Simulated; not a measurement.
**PC2: what a guessed cell relaxes into**

The task: take a trial cell of PC2 to zero force and stress.

Program: an electronic-structure code. Level of theory: DFT PBE, scalar-relativistic, plane waves, PAW. These are calculated values, not measurements.

## (1) The structure to begin with

The structure is trigonal, space group P-3m1 (No. 164). The conventional cell has a = 3.419 Å, b = 3.419 Å, c = 4.703 Å, α = 90.00°, β = 90.00°, γ = 120.00°. P (site symmetry -3m) has 6 C at 2.32 Å as nearest neighbours. Around C (site symmetry 3m) lie 3 P at 2.32 Å.

Coordinates:

```
P C
1.0
     3.41887    0.00000    0.00000
    -1.70943    2.96083    0.00000
     0.00000    0.00000    4.70292
P C
1 2
Direct
  0.00000 0.00000 0.00000
  0.33333 0.66667 0.25832
  0.66667 0.33333 0.74168
```

The cell is invented: species swapped into a database cell of Bi2Pt (P-3m1, No. 164), with C on the Bi sites and P on the Pt sites. Its size is a rough estimate.

## (2) The guess as it stands, on a coarse mesh

Input file input.yaml:

```yaml
crystal:
  lattice:
    - [3.4188679, 0.0, 0.0]
    - [-1.70943395, 2.96082646, 0.0]
    - [0.0, 0.0, 4.70291774]
  atoms:
    - { symbol: P, position: [0.0, 0.0, 0.0] }
    - { symbol: C, position: [0.33333333, 0.66666667, 0.25832325] }
    - { symbol: C, position: [0.66666667, 0.33333333, 0.74167675] }
basis:
  ecutwfc: 420
kpoints:
  mp_grid: { grid: [6, 6, 4] }
hamiltonian:
  xc: pbe
scf:
  occupations: { method: gaussian, width: 0.1 }
  lower_state_search: "off"
output:
  forces: true
  stress: true
  eigenvalues: true
```

Started as:

```sh
$ dft run input.yaml --threads 1 --pin off --max-ram 2560MiB --backend cpu --events-out ev --progress --plain --runs-dir out
```

The program printed, shortened:

```text
Warning: RAYON_NUM_THREADS=1 ignored (pool sized by the plan → 1); use --threads N
[...]
Pseudopotentials: kind: paw
Pseudopotential: P, paw, valence charge 5, recommended cutoff 420 eV (normal), P.paw
Pseudopotential: C, paw, valence charge 4, recommended cutoff 420 eV (normal), C.paw
Functional definition: PBE
[...]
Crystal: 3 atoms, lattice volume = 47.606 Å³
Basis set: ecut = 420 eV, 915 PW (Γ), exchange–correlation on 48×48×64 points (8 copies of the dense FFT grid, shifted against one another)
Bands: 11, of which v1, the nominal top of the filled ones, is band 7 counted from 1 (6 counted from 0)
Symmetry: 12 space group operations
Space group: P-3m1 (ITA 164), of the structure as read, at distance tolerance 3.6e-5 Å
[...]
SCF converged after 6 iterations
Free energy (F): -1248.454198 eV
[...]
E sigma→0 (E₀):  -1248.452283 eV
Entropy (-TS):   -0.003831 eV (-1.277 meV/atom)
Fermi energy:    3.824038 eV
[...]
--- Forces (eV/Å), atoms counted from 1 ---
  atom   1  P      0.00000000     0.00000000     0.00000000
  atom   2  C      0.00000000     0.00000000    -2.15746507
  atom   3  C      0.00000000    -0.00000000     2.15746507
[...]
--- Stress (GPa, compression-positive) ---
      -30.592513      -0.000000       0.000000
        0.000000     -30.592513      -0.000000
        0.000000       0.000000     -27.165891
  P = ⅓ Tr σ = -29.4503 GPa (-294.503 kbar)
--- Band table (eV; the first three rows and the last of 24) ---
  k-point 0: bands = ["-9.8738", "-4.9847", "-1.3437", "3.1742", "3.1742", "3.9101", "3.9101", "4.6393", "5.7279", "6.9878", "8.3461"]
[...]
```

Run time: 0.97 s. Hardware: 1 thread of Arm Neoverse V2, shared host; peak memory 0.27 GiB.

From the probe: pressure -29.5 GPa, largest force 2.16 eV/Å, gap on this mesh none (metal). A cheap, loose relaxation comes first.

## (3) Spin check on a coarse mesh

Edit input.yaml of step 2 so:

```diff
@@ -7,4 +7,4 @@
     - { symbol: P, position: [0.0, 0.0, 0.0] }
-    - { symbol: C, position: [0.33333333, 0.66666667, 0.25832325] }
-    - { symbol: C, position: [0.66666667, 0.33333333, 0.74167675] }
+    - { symbol: C, position: [0.33333333, 0.66666667, 0.25832325], spin: 1.0 }
+    - { symbol: C, position: [0.66666667, 0.33333333, 0.74167675], spin: 1.0 }
 basis:
@@ -22 +22,4 @@
   eigenvalues: true
+  populations: true
+magnetization:
+  spin_polarized: true
```

Started as:

```sh
$ dft run input.yaml --threads 1 --pin off --max-ram 2560MiB --backend cpu --events-out ev --progress --plain --runs-dir out
```

The program printed, shortened:

```text
[...]
SCF converged after 24 iterations
Magnetization: -0.0000 μB (6.5000 up, 6.5000 down)
Absolute magnetization: 0.0000 μB (∫|ρ↑−ρ↓|, with the PAW one-centre terms)
Spin contamination: 0.0000 ħ² per cell (⟨S²⟩ above its minimum at these occupations)
Per-site moments (μB) at R_I (Å): [(5.168171447275337e-7, 0.9560870542507365), (-3.081364093055366e-7, 0.9560870542507365), (-3.08136409319974e-7, 0.9560870542507365)]
[...]
        0.000000       0.000000     -27.165648
  P = ⅓ Tr σ = -29.4501 GPa (-294.501 kbar)
--- Band table (eV; the first three rows and the last of 48) ---
  k-point 0 ↑: bands = ["-9.8738", "-4.9847", "-1.3438", "3.1741", "3.1741", "3.9101", "3.9101", "4.6393", "5.7279", "6.9879", "8.3461", "8.3461"]
[...]
--- Löwdin populations: 3 sites ---
  site symbol       q [e]    m [muB]
     0      P      4.2964     0.0000
     1      C      4.3021    -0.0000
     2      C      4.3021    -0.0000
  spilling = 0.007643 (of n_electrons = 13.000000)
```

It took 4 s on 1 thread of Arm Neoverse V2, shared host; peak memory 0.28 GiB.

By site:

```csv
atom,Löwdin electrons
P1,4.30
C2,4.30
C3,4.30
```

The same cell is solved with trial moments on C. The largest site moment that stays is 0.00 μB and the cell's total 0.00 μB. The workflow keeps spin only above 0.25 μB on a site, so the next run goes without spin.

[end of part 1 of 3]
